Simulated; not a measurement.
# C6H18BN3: one molecule under many settings, part 2 of 2

Gaussian basis; the settings change from run to run. Earlier steps stand in the parts before.

### Step 7. PBE0-DH/cc-pVTZ-DK

Set apart from the defaults: atoms shaken by 0.15 Å.

The input, in.yaml:

```yaml
crystal:
  periodic: [false, false, false]
  atoms:
    - {symbol: C, position_ang: [-1.339326, -0.817813, 1.979499]}
    - {symbol: N, position_ang: [-0.924789, 0.012139, 0.981585]}
    - {symbol: C, position_ang: [-1.300912, 1.443248, 1.646719]}
    - {symbol: B, position_ang: [-0.050221, 0.004063, 0.061988]}
    - {symbol: N, position_ang: [0.852395, 0.898888, -0.401786]}
    - {symbol: C, position_ang: [0.978702, 1.607273, -1.916315]}
    - {symbol: C, position_ang: [1.375842, 2.130643, 0.722842]}
    - {symbol: N, position_ang: [-0.018553, -1.448102, -0.805793]}
    - {symbol: C, position_ang: [-0.936836, -2.047879, -0.935156]}
    - {symbol: C, position_ang: [0.907663, -1.630316, -1.499582]}
    - {symbol: H, position_ang: [-2.424571, -1.385516, 2.144910]}
    - {symbol: H, position_ang: [-0.628993, -1.831413, 1.991578]}
    - {symbol: H, position_ang: [-0.655812, -0.706338, 3.225253]}
    - {symbol: H, position_ang: [-2.507358, 1.315344, 1.585999]}
    - {symbol: H, position_ang: [-1.337411, 2.006480, 1.019856]}
    - {symbol: H, position_ang: [-1.034863, 1.710662, 2.752734]}
    - {symbol: H, position_ang: [2.155296, 1.456585, -2.204024]}
    - {symbol: H, position_ang: [0.516201, 0.593948, -2.462736]}
    - {symbol: H, position_ang: [0.744415, 2.356683, -2.133873]}
    - {symbol: H, position_ang: [1.415783, 1.689408, 1.515657]}
    - {symbol: H, position_ang: [2.445626, 2.196902, 0.450787]}
    - {symbol: H, position_ang: [1.006348, 2.983028, 0.414981]}
    - {symbol: H, position_ang: [-1.501998, -2.461944, -1.866754]}
    - {symbol: H, position_ang: [-0.810100, -3.433174, -0.529866]}
    - {symbol: H, position_ang: [-2.014734, -2.049931, -0.521523]}
    - {symbol: H, position_ang: [2.061629, -0.827493, -1.162674]}
    - {symbol: H, position_ang: [1.449598, -2.554737, -1.101811]}
    - {symbol: H, position_ang: [1.039307, -1.817308, -2.691410]}
basis:
  gaussian: {orbitals: cc-pVTZ-DK}
hamiltonian: {xc: {name: PBE0-DH}}
output: {forces: true}
```

Launch:

```bash
dft run in.yaml --threads 4 --pin off --events-out ev --progress --plain --max-ram 46080MiB --backend cuda --devices 0, --max-vram 37GiB
```

Log, cut to the lines that bear on the results:

```text
Functional definition: PBE0-DH
  name "PBE0-DH"
  cite "Brémond & Adamo, J. Chem. Phys. 135, 024106 (2011) doi:10.1063/1.3604569"
  cite "Perdew, Burke & Ernzerhof, Phys. Rev. Lett. 77, 3865 (1996) doi:10.1103/PhysRevLett.77.3865"
[...]
3113 factors; integrals over basis functions are off by at most 1.2e-3 eV
[...]
mean field -11630.28840460 eV, -427.4052155763 hartree, gradient 6.5e-6 eV, S^2 0.000000; 0 other end points of the search recorded, 0 dependent functions left out
10 core orbitals not correlated: weight in the atoms' cores, before any rotation towards them, 1.000 or more for the frozen orbitals, at most 0.000 for the correlated occupied ones
reference -11630.28843532 eV, -427.4052167054 hartree; 30, 30 occupied and 512, 512 virtual orbitals, 3113 factors
second order -62.36877623 eV of doubles, -0.00000000 eV of singles
[...]
Atom 18 at     0.744415     2.356683    -2.133873 Å, force    -7.403545    20.093860    -4.649449 eV/Å
Atom 19 at     1.415783     1.689408     1.515657 Å, force    -0.838626    -4.018949     9.549590 eV/Å
Atom 20 at     2.445626     2.196902     0.450787 Å, force    -0.358715    -0.072843    -0.167516 eV/Å
Atom 21 at     1.006348     2.983028     0.414981 Å, force    -2.732671     4.113491    -0.374790 eV/Å
Atom 22 at    -1.501998    -2.461944    -1.866754 Å, force     2.262025     1.201392    -0.541213 eV/Å
Atom 23 at    -0.810100    -3.433174    -0.529866 Å, force     0.196359     2.196687    -0.404759 eV/Å
Atom 24 at    -2.014734    -2.049931    -0.521523 Å, force     2.057180     1.702005     1.182527 eV/Å
Atom 25 at     2.061629    -0.827493    -1.162674 Å, force    -3.717436    -2.022840    -1.384285 eV/Å
Atom 26 at     1.449598    -2.554737    -1.101811 Å, force    -0.204364    -0.147003    -0.913013 eV/Å
Atom 27 at     1.039307    -1.817308    -2.691410 Å, force    -1.378215     0.989955     2.365391 eV/Å
Dipole moment:    -0.013833     1.228066     0.349703 e Å
```

Run time: 9.5 s. Hardware: 1 × H100 (card shared with other runs) with 4 threads of AMD EPYC 7R13, shared host; peak host memory 4.2 GiB.

Largest force 32.834 eV/Å, dipole 6.13 D.

### Step 8. PBEsol/6-31++G**

Options: atoms shaken by 0.08 Å.

The input, in.yaml:

```yaml
crystal:
  periodic: [false, false, false]
  atoms:
    - {symbol: C, position_ang: [-1.200218, -1.120437, 2.107371]}
    - {symbol: N, position_ang: [-0.846329, 0.136031, 1.123623]}
    - {symbol: C, position_ang: [-1.407643, 1.356261, 1.676176]}
    - {symbol: B, position_ang: [-0.029465, -0.026524, 0.136702]}
    - {symbol: N, position_ang: [0.665213, 1.143871, -0.570294]}
    - {symbol: C, position_ang: [0.949612, 1.457629, -1.771421]}
    - {symbol: C, position_ang: [1.464108, 2.028299, 0.452431]}
    - {symbol: N, position_ang: [-0.010942, -1.128224, -0.653549]}
    - {symbol: C, position_ang: [-1.033887, -2.081846, -0.770321]}
    - {symbol: C, position_ang: [1.112261, -1.749380, -1.557350]}
    - {symbol: H, position_ang: [-2.215476, -1.220225, 2.168737]}
    - {symbol: H, position_ang: [-0.598062, -1.702946, 1.717815]}
    - {symbol: H, position_ang: [-1.000510, -0.759562, 3.107259]}
    - {symbol: H, position_ang: [-2.426860, 1.186571, 1.630734]}
    - {symbol: H, position_ang: [-1.111720, 2.120667, 0.854957]}
    - {symbol: H, position_ang: [-1.023447, 1.658835, 2.491269]}
    - {symbol: H, position_ang: [2.410595, 1.271155, -1.985255]}
    - {symbol: H, position_ang: [0.683585, 0.697227, -2.402613]}
    - {symbol: H, position_ang: [0.904974, 2.285820, -2.153633]}
    - {symbol: H, position_ang: [1.223864, 1.796515, 1.436760]}
    - {symbol: H, position_ang: [2.401070, 2.104516, 0.476090]}
    - {symbol: H, position_ang: [1.125616, 3.201731, 0.386795]}
    - {symbol: H, position_ang: [-1.280515, -2.377424, -1.926390]}
    - {symbol: H, position_ang: [-0.972451, -3.001905, -0.562064]}
    - {symbol: H, position_ang: [-2.048068, -1.607127, -0.497527]}
    - {symbol: H, position_ang: [2.006076, -1.026948, -1.202552]}
    - {symbol: H, position_ang: [1.485817, -2.776136, -1.033802]}
    - {symbol: H, position_ang: [1.008320, -1.763529, -2.344686]}
basis:
  gaussian: {orbitals: "6-31++G**"}
hamiltonian: {xc: {name: PBEsol}}
output: {forces: true}
```

Launched as before.

Log, cut to the lines that bear on the results:

```text
Functional definition: PBEsol
  name "PBEsol"
  cite "Perdew et al., Phys. Rev. Lett. 100, 136406 (2008) doi:10.1103/PhysRevLett.100.136406"
  cite "Perdew, Burke & Ernzerhof, Phys. Rev. Lett. 77, 3865 (1996) doi:10.1103/PhysRevLett.77.3865"
  parent pbesol
[...]
3061 factors; their error is unknown
[...]
mean field -11588.10579548 eV, -425.8550332838 hartree, gradient 3.1e-5 eV, S^2 0.000000; 0 other end points of the search recorded, 0 dependent functions left out
[...]
reference -11588.10591870 eV, -425.8550378119 hartree; 40, 40 occupied and 258, 258 virtual orbitals, 3061 factors
Total energy: -11588.10591870 eV, -425.8550378119 hartree
Atom 0 at    -1.200218    -1.120437     2.107371 Å, force    -2.393555     9.753779     1.553666 eV/Å
Atom 1 at    -0.846329     0.136031     1.123623 Å, force    -4.415105    -1.104955     8.077541 eV/Å
[...]
Atom 18 at     0.904974     2.285820    -2.153633 Å, force    -1.029987    10.135008    -3.908047 eV/Å
Atom 19 at     1.223864     1.796515     1.436760 Å, force    -1.059936    -0.922678     2.264653 eV/Å
Atom 20 at     2.401070     2.104516     0.476090 Å, force     8.829532    -0.238634    -1.231317 eV/Å
Atom 21 at     1.125616     3.201731     0.386795 Å, force     0.430994    -2.214538    -0.156089 eV/Å
Atom 22 at    -1.280515    -2.377424    -1.926390 Å, force     0.527602     1.251258     1.249880 eV/Å
Atom 23 at    -0.972451    -3.001905    -0.562064 Å, force     1.220574    -7.739359     3.484896 eV/Å
Atom 24 at    -2.048068    -1.607127    -0.497527 Å, force     1.026135    -0.840080     0.198873 eV/Å
Atom 25 at     2.006076    -1.026948    -1.202552 Å, force    -1.260418    -1.383479    -1.421795 eV/Å
Atom 26 at     1.485817    -2.776136    -1.033802 Å, force    -1.106267     1.802674    -1.405949 eV/Å
Atom 27 at     1.008320    -1.763529    -2.344686 Å, force    -4.108149    -0.481405   -26.225064 eV/Å
Dipole moment:    -0.333249    -0.217216     0.481894 e Å
```

Run time: 2.4 s. Hardware: 1 × H100 (card shared with other runs) with 4 threads of AMD EPYC 7R13, shared host.

Largest force 31.959 eV/Å, dipole 3.00 D.

### Step 9. PBE0-DH/def2-SVPD

This run has atoms shaken by 0.15 Å, high accuracy.

The input, in.yaml:

```yaml
crystal:
  periodic: [false, false, false]
  atoms:
    - {symbol: C, position_ang: [-1.322131, -1.063669, 2.183530]}
    - {symbol: N, position_ang: [-0.861054, 0.181260, 1.139932]}
    - {symbol: C, position_ang: [-1.352727, 1.464808, 1.816177]}
    - {symbol: B, position_ang: [-0.081209, -0.028453, 0.069082]}
    - {symbol: N, position_ang: [0.810361, 1.122775, -0.429162]}
    - {symbol: C, position_ang: [1.224995, 1.268382, -1.512274]}
    - {symbol: C, position_ang: [1.565575, 2.211307, 0.851585]}
    - {symbol: N, position_ang: [-0.125917, -1.186897, -0.948154]}
    - {symbol: C, position_ang: [-1.308679, -2.075341, -0.847074]}
    - {symbol: C, position_ang: [1.038262, -1.545338, -1.596451]}
    - {symbol: H, position_ang: [-2.456615, -1.196522, 2.235351]}
    - {symbol: H, position_ang: [-0.659245, -1.744748, 1.657393]}
    - {symbol: H, position_ang: [-1.079771, -0.906182, 3.172936]}
    - {symbol: H, position_ang: [-2.490268, 1.260073, 1.527636]}
    - {symbol: H, position_ang: [-1.341904, 1.966095, 0.838603]}
    - {symbol: H, position_ang: [-0.968887, 1.798553, 2.750041]}
    - {symbol: H, position_ang: [2.263056, 1.193708, -2.108114]}
    - {symbol: H, position_ang: [0.471838, 0.489614, -2.693122]}
    - {symbol: H, position_ang: [0.949243, 2.281377, -2.337189]}
    - {symbol: H, position_ang: [1.206892, 1.600139, 1.559066]}
    - {symbol: H, position_ang: [2.409083, 1.834206, 0.276600]}
    - {symbol: H, position_ang: [1.128646, 3.175277, 0.346670]}
    - {symbol: H, position_ang: [-1.502799, -2.120173, -2.019375]}
    - {symbol: H, position_ang: [-0.943110, -2.990263, -0.411528]}
    - {symbol: H, position_ang: [-2.000352, -1.475339, -0.394634]}
    - {symbol: H, position_ang: [2.018744, -1.114501, -1.398966]}
    - {symbol: H, position_ang: [1.394111, -2.742275, -1.140729]}
    - {symbol: H, position_ang: [0.922323, -1.618751, -2.380100]}
basis:
  gaussian: {orbitals: def2-SVPD}
hamiltonian: {xc: {name: PBE0-DH}}
accuracy: high
```

Launched as before.

Log, cut to the lines that bear on the results:

```text
Functional definition: PBE0-DH
  name "PBE0-DH"
  cite "Brémond & Adamo, J. Chem. Phys. 135, 024106 (2011) doi:10.1063/1.3604569"
  cite "Perdew, Burke & Ernzerhof, Phys. Rev. Lett. 77, 3865 (1996) doi:10.1103/PhysRevLett.77.3865"
[...]
7181 factors; integrals over basis functions are off by at most 1.2e-8 eV
[...]
mean field -11620.42151139 eV, -427.0426139391 hartree, gradient 8.4e-8 eV, S^2 0.000000; 0 other end points of the search recorded, 0 dependent functions left out
10 core orbitals not correlated: weight in the atoms' cores, before any rotation towards them, 1.000 or more for the frozen orbitals, at most 0.000 for the correlated occupied ones
reference -11620.42151476 eV, -427.0426140629 hartree; 30, 30 occupied and 304, 304 virtual orbitals, 7181 factors
second order -54.60090640 eV of doubles, -0.00000000 eV of singles
Total energy: -11627.24662806 eV, -427.2934323505 hartree
```

Run time: 9.5 s. Hardware: 1 × H100 (card shared with other runs) with 4 threads of AMD EPYC 7R13, shared host; peak host memory 4.6 GiB.

### Step 10. wB97X-V/def2-TZVP

Set apart from the defaults: coordinates scaled by 1.12.

The input, in.yaml:

```yaml
crystal:
  periodic: [false, false, false]
  atoms:
    - {symbol: C, position_ang: [-1.294634, -1.088973, 2.275549]}
    - {symbol: N, position_ang: [-0.941428, 0.141533, 1.299735]}
    - {symbol: C, position_ang: [-1.621220, 1.528289, 1.753465]}
    - {symbol: B, position_ang: [-0.003476, -0.000537, 0.001530]}
    - {symbol: N, position_ang: [0.918006, 1.232348, -0.463425]}
    - {symbol: C, position_ang: [1.282553, 1.534099, -2.001978]}
    - {symbol: C, position_ang: [1.568482, 2.287951, 0.563045]}
    - {symbol: N, position_ang: [0.013056, -1.375638, -0.831659]}
    - {symbol: C, position_ang: [-1.270878, -2.334692, -0.982621]}
    - {symbol: C, position_ang: [1.314945, -1.930373, -1.598747]}
    - {symbol: H, position_ang: [-2.497453, -1.356532, 2.279844]}
    - {symbol: H, position_ang: [-0.681934, -2.088449, 1.937391]}
    - {symbol: H, position_ang: [-0.980402, -0.829872, 3.437324]}
    - {symbol: H, position_ang: [-2.842653, 1.406339, 1.847420]}
    - {symbol: H, position_ang: [-1.395591, 2.400879, 0.931042]}
    - {symbol: H, position_ang: [-1.213531, 1.916274, 2.849658]}
    - {symbol: H, position_ang: [2.489704, 1.434578, -2.228413]}
    - {symbol: H, position_ang: [0.690682, 0.761616, -2.737942]}
    - {symbol: H, position_ang: [0.952130, 2.678428, -2.313280]}
    - {symbol: H, position_ang: [1.335844, 1.958891, 1.714692]}
    - {symbol: H, position_ang: [2.790863, 2.335923, 0.424865]}
    - {symbol: H, position_ang: [1.142785, 3.432026, 0.394974]}
    - {symbol: H, position_ang: [-1.536032, -2.526969, -2.169360]}
    - {symbol: H, position_ang: [-1.095107, -3.441310, -0.469915]}
    - {symbol: H, position_ang: [-2.247332, -1.822253, -0.460464]}
    - {symbol: H, position_ang: [2.277160, -1.214470, -1.374389]}
    - {symbol: H, position_ang: [1.594931, -3.067367, -1.218708]}
    - {symbol: H, position_ang: [1.153651, -1.988988, -2.818973]}
basis:
  gaussian: {orbitals: def2-TZVP}
hamiltonian: {xc: {name: wB97X-V}}
```

Same command.

Log, cut to the lines that bear on the results:

```text
Functional definition: wB97X-V
  name "wB97X-V"
  cite "Mardirossian & Head-Gordon, Phys. Chem. Chem. Phys. 16, 9904 (2014) doi:10.1039/C3CP54374A"
  cite "Becke, J. Chem. Phys. 107, 8554 (1997) doi:10.1063/1.475007"
  cite "Vydrov & Van Voorhis, J. Chem. Phys. 133, 244103 (2010) doi:10.1063/1.3521275"
[...]
      + integral(e_c_pw_opposite_spin*poly(b97_u_opposite, cos0, cos1)) + vv10(b, c)
2506 factors; their error is unknown
748 factors; integrals over basis functions are off by at most 9.1e-6 eV
[...]
mean field -11657.39772197 eV, -428.4014646143 hartree, gradient 2.2e-5 eV, S^2 0.000000; 0 other end points of the search recorded, 0 dependent functions left out
reference -11657.39771872 eV, -428.4014644948 hartree; 40, 40 occupied and 378, 378 virtual orbitals, 2506 factors
Total energy: -11657.39771872 eV, -428.4014644948 hartree
```

Wall time 3.1 s (1 × H100 (card shared with other runs) with 4 threads of AMD EPYC 7R13, shared host).

### Step 11. All runs side by side

| level | charge | multiplicity | geometry | functions | energy (eV) | time |
| --- | --- | --- | --- | --- | --- | --- |
| rPW86-PBE/6-31G* | 0 | 1 | relaxed | 186 | -11690.851 | 5.5 s |
| r2SCAN/def2-TZVPD | 0 | 1 | scaled | 532 | -11655.538 | 2.9 s |
| PBE/def2-mTZVPP | 0 | 1 | relaxed | 295 | -11651.936 | 1.6 s |
| BHLYP/def2-SVP | 0 | 1 | shaken | 230 | -11623.373 | 6.5 s |
| B97M-V/def2-TZVPD | 0 | 1 | relaxed | 532 | -11668.231 | 4.4 s |
| PBE0-DH/cc-pVTZ-DK | 0 | 1 | shaken | 552 | -11638.085 | 9.5 s |
| PBEsol/6-31++G** | 0 | 1 | shaken | 298 | -11588.106 | 2.4 s |
| PBE0-DH/def2-SVPD | 0 | 1 | shaken | 344 | -11627.247 | 9.5 s |
| wB97X-V/def2-TZVP | 0 | 1 | scaled | 418 | -11657.398 | 3.1 s |

### Step 12. What came out

This closing draws on all 2 parts.

| quantity | value |
| --- | --- |
| runs | 9 |
| quickest | PBE/def2-mTZVPP, 1.6 s |
| slowest | PBE0-DH/cc-pVTZ-DK, 9.5 s |
| spread of total energies, same state and geometry | 38.9 eV |

In words: PBE0-DH/cc-pVTZ-DK took 6 times as long as PBE/def2-mTZVPP. The jobs differ in tasks and options as well as level. Total energies at one charge and spin differ by 39 eV between levels, so only differences within one level mean anything. At the PBE0-D4/def2-TZVP geometry and in the same state, runs without warnings or point charges leave forces up to 0.18 eV/Å (B97M-V/def2-TZVPD), against 72.5 eV/Å where the atoms were moved.
